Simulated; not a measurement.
# SiO2: checks on the settings of a gradient run, part 2 of 2

Aim: follow the field gradients at the nuclei of SiO2 through further changes. The cell is a COD entry (perhaps calculated rather than measured). Its positions were relaxed in an earlier run. Planned: a check of grid; a check of width with method with xc.

DFT, PBE, plane-wave PAW, default files, scalar-relativistic, as far as a step names no other.

### Step 3. A check on settings: scf.occupations.width removed, scf.occupations.method = tetrahedron, hamiltonian.xc = revpbe

input.yaml reads:

```yaml
crystal:
  lattice:
    - [4.9329, 0.0, 0.0]
    - [0.0, 4.9329, 0.0]
    - [0.0, 0.0, 6.4645]
  atoms:
    - { symbol: Si, position: [0.8168962261, 0.8168962261, 0.5] }
    - { symbol: Si, position: [0.6831037739, 0.3168962261, 0.25] }
    - { symbol: Si, position: [0.1831037739, 0.1831037739, 0.0] }
    - { symbol: Si, position: [0.3168962261, 0.6831037739, 0.75] }
    - { symbol: O, position: [0.2692597711, 0.363664596, 0.7999874972] }
    - { symbol: O, position: [0.136335404, 0.7692597711, 0.5499874972] }
    - { symbol: O, position: [0.7307402289, 0.636335404, 0.2999874972] }
    - { symbol: O, position: [0.863664596, 0.2307402289, 0.0499874972] }
    - { symbol: O, position: [0.7692597711, 0.136335404, 0.4500125028] }
    - { symbol: O, position: [0.636335404, 0.7307402289, 0.7000125028] }
    - { symbol: O, position: [0.2307402289, 0.863664596, 0.9500125028] }
    - { symbol: O, position: [0.363664596, 0.2692597711, 0.2000125028] }
kpoints:
  mp_grid: { grid: [4, 4, 3] }
scf:
  occupations: { method: tetrahedron }
hamiltonian:
  xc: revpbe
  pseudopotentials: { kind: paw }
output:
  forces: true
  stress: true
  populations: true
  efg: { quadrupole_moments_barn: { O: -0.02558 }, contact_densities: true }
```

Launch:

```sh
dft run input.yaml --threads 1 --pin off --max-ram 2560MiB --backend cpu --events-out ev --progress --plain --runs-dir out
```

Output:

```text
Warning: output.forces, output.stress, relax.cell or npt_langevin: where a Kohn–Sham band that disperses or a degenerate level is filled in part under the method tetrahedron, the forces or the stress that this run publishes need not agree with its energy (scf.occupations.method in the input reference, under Limitations); prefer a smearing scheme for the forces or the stress
Warning: RAYON_NUM_THREADS=1 ignored (pool sized by the plan → 1); use --threads N
band count auto-derived: 45 (N_el = 64.0; filled up to band 32; 44 by the electrons, moments and atoms)
Engine: dft, x86_64-unknown-linux-gnu
Pseudopotentials: kind: paw
Pseudopotential: Si, paw, valence charge 4, recommended cutoff 420 eV (normal), Si.paw
Pseudopotential: O, paw, valence charge 6, recommended cutoff 420 eV (normal), O.paw
Functional definition: revPBE
  parameter kappa = 1.245
  parameter beta = 0.06672455060314922
  exchange = pbe_x(kappa = kappa, mu = beta*pi^2/3)
  correlation = pbe_c(beta = beta)
Crystal: 12 atoms, lattice volume = 157.304 Å³
Basis set: ecut = 420 eV, 3097 PW (Γ), exchange–correlation on 72×72×90 points (8 copies of the dense FFT grid, shifted against one another)
Bands: 45, of which v1, the nominal top of the filled ones, is band 32 counted from 1 (31 counted from 0)
Symmetry: 8 space group operations
Space group: P43212 (ITA 96), of the structure as read, at distance tolerance 5.4e-5 Å
k-points: 12 of 48
Non-local potential: Si, projectors of the file, l = 0: 2, l = 1: 2, l = 2: 2
Non-local potential: O, projectors of the file, l = 0: 2, l = 1: 2, l = 2: 1
PAW form: soft (Blöchl's): semilocal exchange-correlation on the pseudo side does not see the compensation charge
PAW frozen core: Si, regenerated for the run's functional, and the local potential with it (the file was generated under x = pbe(κ = 0.804, μ = 0.2195149727645171), c = pbe(β = 0.06672455060314922))
PAW frozen core: O, regenerated for the run's functional, and the local potential with it (the file was generated under x = pbe(κ = 0.804, μ = 0.2195149727645171), c = pbe(β = 0.06672455060314922))
PAW one-centre angular grid: Si, 110 points (default); XC on 64 Gauss nodes
PAW one-centre angular grid: O, 110 points (default); XC on 64 Gauss nodes
Initial density: superposition of atomic densities (neutral atoms: chi_scale 0, normalization atom), corrected by the library's trained network
Initial wavefunctions: pseudopotential atomic-orbital guess
Functional: x = revpbe(κ = 1.245, μ = 0.2195149727645171), c = pbe(β = 0.06672455060314922)
SCF iter   1: F=—  HF=-7115.138468 eV  |F-HF|=—  |Δ(HF+E_count)|=         —  Δρ=3.04e-3  dr2=1.27e-2  ethr=1.77e-3  ⟨swp⟩=6.6  Hψ=2579  notcnv=0  defer=18
preconditioner: auto → Resta (q_TF=auto, 2.349 Å⁻¹)  ε∞=2.9  [insulator: Δε(μ)=5.859 eV  Ē_g=17.062 eV  n_scr=36 (ndim 8)  ℏωp=23.7 eV  f_vac=0.149  ε∞_Penn≈2.9]
SCF iter   2: F=—  HF=-7115.142692 eV  |F-HF|=—  |Δ(HF+E_count)|=   4.22e-3  Δρ=1.56e-3  dr2=1.69e-3  ethr=1.98e-5  ⟨swp⟩=2.9  Hψ=1215  notcnv=0  defer=71
SCF iter   3: F=—  HF=-7115.143697 eV  |F-HF|=—  |Δ(HF+E_count)|=   1.01e-3  Δρ=6.57e-4  dr2=5.44e-4  ethr=2.63e-6  ⟨swp⟩=3.1  Hψ=819  notcnv=0  defer=71
SCF iter   4: F=—  HF=-7115.144071 eV  |F-HF|=—  |Δ(HF+E_count)|=   3.74e-4  Δρ=9.23e-5  dr2=1.41e-5  ethr=8.50e-7  ⟨swp⟩=3.0  Hψ=889  notcnv=0  defer=71
SCF iter   5: F=—  HF=-7115.143678 eV  |F-HF|=—  |Δ(HF+E_count)|=   3.92e-4  Δρ=2.51e-5  dr2=9.89e-7  ethr=2.21e-8  ⟨swp⟩=3.2  Hψ=1027  notcnv=0  defer=71
SCF iter   6: F=-7115.143681 eV  HF=-7115.143681 eV  |F-HF|=6.11e-8  |Δ(HF+E_count)|=   2.61e-6  Δρ=5.68e-6  dr2=3.96e-8  ethr=1.56e-10  ⟨swp⟩=9.1  Hψ=2494  notcnv=0
SCF 1 converged in 6 iterations: F = -7115.143681 eV  dr2 = 3.96e-8
SCF converged after 6 iterations
Stability not checked: this state was not tested for a lower state beside it, because cold or Methfessel-Paxton smearing, or corrected tetrahedra, fill the levels in a way that the test cannot read (fill_not_monotonic; see scf.lower_state_search)
Free energy (F): -7115.143681 eV
Harris-Foulkes:  -7115.143681 eV  (|F-HF|=6.11e-8)
Internal energy: -7115.143681 eV  (E = F + TS)
E sigma→0 (E₀):  -7115.143681 eV
Fermi energy:    2.355756 eV
--- Per-component energies (eV) ---
  E_band       = -290.566803
  E_kinetic    = 1611.649576
  E_local      = -4059.854668  (includes V_loc(G=0)·N_el)
  E_nonlocal   = 473.328928
  E_hartree    = 1467.900201
  E_xc         = -820.825798
  E_vxc        = -950.484149  (∫ρ·V_xc dr)
  E_paw        = -3340.198600  (= ΣΔE_a)
  E_vpaw       = -301.029924  (= ΣTr[D̂ρ^β])
  E_aug_tail   = 0.020585  (compensation charges beyond the density's cutoff)
  E_ewald      = -2446.964255
  E_core_change = -0.199650  (= ΣΔE_core)
  E_smearing   = -0.000000  (= −TS)
  E_closure    = 0.000000  (closes the sum)
  Σ components = -7115.143681   (vs F -7115.143681, Δ=0.00e0)
--- Forces (eV/Å), atoms counted from 1 ---
  atom   1  Si    -0.00699054    -0.00699054     0.00000000
  atom   2  Si     0.00699054    -0.00699054    -0.00000000
  atom   3  Si     0.00699054     0.00699054    -0.00000000
  atom   4  Si    -0.00699054     0.00699054     0.00000000
  atom   5  O      0.01060489    -0.04941785    -0.09298374
  atom   6  O      0.04941785     0.01060489    -0.09298374
  atom   7  O     -0.01060489     0.04941785    -0.09298374
  atom   8  O     -0.04941785    -0.01060489    -0.09298374
  atom   9  O      0.01060489     0.04941785     0.09298374
  atom  10  O      0.04941785    -0.01060489     0.09298374
  atom  11  O     -0.01060489    -0.04941785     0.09298374
  atom  12  O     -0.04941785     0.01060489     0.09298374
  max |Σ_I F_I| component: 2.78e-17 eV/Å
--- Stress (GPa, compression-positive) ---
        4.417728       0.000000       0.000000
        0.000000       4.417728       0.000000
        0.000000       0.000000       6.795482
  P = ⅓ Tr σ = 5.2103 GPa (52.103 kbar)
--- PAW observables at the nuclei: V_zz in 10²¹ V/m², potentials from the cell's mean, atoms counted from 1 ---
  atom   1  Si V_zz =    +0.606387   η = 0.0652   by run symmetry: allowed
            electrostatic potential = -1354.386979 V   contact ρ = 12811.374074 e/Å³
  atom   2  Si V_zz =    +0.606387   η = 0.0652   by run symmetry: allowed
            electrostatic potential = -1354.386979 V   contact ρ = 12811.374074 e/Å³
  atom   3  Si V_zz =    +0.606387   η = 0.0652   by run symmetry: allowed
            electrostatic potential = -1354.386979 V   contact ρ = 12811.374074 e/Å³
  atom   4  Si V_zz =    +0.606387   η = 0.0652   by run symmetry: allowed
            electrostatic potential = -1354.386979 V   contact ρ = 12811.374074 e/Å³
  atom   5  O  V_zz =    +9.145534   η = 0.3247   by run symmetry: allowed   C_q = -5.6567 MHz
            electrostatic potential = -618.887769 V   contact ρ = 2157.161212 e/Å³
  atom   6  O  V_zz =    +9.145534   η = 0.3247   by run symmetry: allowed   C_q = -5.6567 MHz
            electrostatic potential = -618.887769 V   contact ρ = 2157.161212 e/Å³
  atom   7  O  V_zz =    +9.145534   η = 0.3247   by run symmetry: allowed   C_q = -5.6567 MHz
            electrostatic potential = -618.887769 V   contact ρ = 2157.161212 e/Å³
  atom   8  O  V_zz =    +9.145534   η = 0.3247   by run symmetry: allowed   C_q = -5.6567 MHz
            electrostatic potential = -618.887769 V   contact ρ = 2157.161212 e/Å³
  atom   9  O  V_zz =    +9.145534   η = 0.3247   by run symmetry: allowed   C_q = -5.6567 MHz
            electrostatic potential = -618.887769 V   contact ρ = 2157.161212 e/Å³
  atom  10  O  V_zz =    +9.145534   η = 0.3247   by run symmetry: allowed   C_q = -5.6567 MHz
            electrostatic potential = -618.887769 V   contact ρ = 2157.161212 e/Å³
  atom  11  O  V_zz =    +9.145534   η = 0.3247   by run symmetry: allowed   C_q = -5.6567 MHz
            electrostatic potential = -618.887769 V   contact ρ = 2157.161212 e/Å³
  atom  12  O  V_zz =    +9.145534   η = 0.3247   by run symmetry: allowed   C_q = -5.6567 MHz
            electrostatic potential = -618.887769 V   contact ρ = 2157.161212 e/Å³
--- Band table (eV; the first three rows and the last of 12) ---
  k-point 0: bands = ["-17.1608", "-16.1928", "-16.1928", "-15.0636", "-15.0636", "-15.0633", "-15.0484", "-15.0312", "-6.7984", "-4.7355", "-4.7355", "-3.3183", "-3.2217", "-3.2217", "-2.6925", "-2.5118", "-0.7061", "-0.6736", "-0.6736", "-0.0011", "0.1364", "0.5777", "0.6528", "0.7614", "0.7614", "0.8277", "1.0466", "1.0466", "1.4920", "1.8453", "1.8453", "2.3558", "8.1988", "11.3173", "11.3173", "11.9272", "11.9272", "11.9738", "13.0486", "13.2253", "13.9234", "13.9234", "14.4113", "14.4251", "14.5081"]
  k-point 1: bands = ["-17.0365", "-16.6898", "-15.6522", "-15.2093", "-15.0638", "-15.0600", "-15.0591", "-15.0546", "-6.4932", "-5.7095", "-3.9006", "-3.4498", "-3.1907", "-2.9947", "-2.9035", "-2.6652", "-0.5760", "-0.5664", "-0.4796", "-0.0376", "0.2110", "0.4634", "0.5949", "0.6096", "0.7257", "0.7685", "0.9447", "1.4520", "1.5403", "1.5658", "1.8170", "2.1567", "8.8864", "10.3792", "11.4141", "11.8793", "12.2330", "12.5878", "12.6647", "13.6170", "13.6644", "13.7317", "14.0527", "14.1671", "14.4502"]
  k-point 2: bands = ["-17.0256", "-16.3336", "-16.0486", "-15.2573", "-15.0805", "-15.0655", "-15.0520", "-15.0452", "-6.5095", "-5.0820", "-4.4184", "-3.3786", "-3.2112", "-3.0353", "-2.7555", "-2.5251", "-0.9417", "-0.5796", "-0.5087", "0.0733", "0.1394", "0.2345", "0.5406", "0.5509", "0.7983", "0.9497", "1.0887", "1.3137", "1.3902", "1.7722", "1.7839", "2.1933", "8.8837", "11.4451", "11.4840", "11.5579", "11.5625", "12.6808", "12.7963", "12.9355", "13.3815", "13.5097", "13.6858", "14.4069", "14.5229"]
  k-point 11: bands = ["-16.2011", "-16.2011", "-16.1770", "-16.1770", "-15.1147", "-15.1147", "-15.0957", "-15.0957", "-4.9332", "-4.9332", "-4.8412", "-4.8412", "-2.5093", "-2.5093", "-2.4003", "-2.4003", "-0.7522", "-0.7522", "-0.6335", "-0.6335", "-0.0231", "-0.0231", "0.1199", "0.1199", "0.9958", "0.9958", "1.0482", "1.0482", "1.8179", "1.8179", "1.8752", "1.8752", "11.3559", "11.3559", "11.4488", "11.4488", "12.1456", "12.1456", "12.2668", "12.2668", "13.2179", "13.2179", "13.3240", "13.3240", "15.3280"]
--- Löwdin populations: 12 sites ---
  site symbol       q [e]
     0     Si      2.1975
     1     Si      2.1975
     2     Si      2.1975
     3     Si      2.1975
     4      O      6.7909
     5      O      6.7909
     6      O      6.7909
     7      O      6.7909
     8      O      6.7909
     9      O      6.7909
    10      O      6.7909
    11      O      6.7909
  spilling = 0.013789 (of n_electrons = 64.000000)
```

Run time: 3.8 s. Hardware: 1 thread of an x86-64 CPU, shared host; peak memory 0.46 GiB.

The run ends with gap on the mesh 5.84 eV, largest force 0.106 eV/Å, pressure 5.2 GPa.

Beside the values of step 1 (V_zz in 10²¹ V/m²):

```csv
site,atoms,"V_zz, PBE relaxed","V_zz, new settings","η, PBE relaxed","η, new settings"
Si,"1, 2, 3, …",0.60,0.61,0.06,0.07
O,"5, 6, 7, …",9.06,9.15,0.32,0.32
```

The sizes of the gradients above 0.15 moved by 0.9 % at O (9.064 to 9.146).

### Step 4. What came out

This closing draws on all 2 parts.

```
                                                                                                            quantity                                                                value
                                                                                                      state (step 1)  gap on the mesh 5.65 eV, largest force 0.011 eV/Å, pressure 2.7 GPa
                                                                                    V_zz by site, step 1 (10²¹ V/m²)                                                      Si 0.60, O 9.06
                                                                                         largest C_Q in size, step 1                                                   5.61 MHz, ¹⁷O at O
                                                            step 2 (kpoints.mp_grid.grid = [3, 3, 2]) against step 1                         less than 0.1 % at any site; coarse settings
step 3 (scf.occupations.width removed, scf.occupations.method = tetrahedron, hamiltonian.xc = revpbe) against step 1                                          0.9 % at O (9.064 to 9.146)
```

Site O (2 Si at 1.63 Å, angle 137°) carries the largest gradient.

These are semilocal Kohn-Sham gaps, which aren't the measured quantity. Such gaps usually fall short of the measured ones.
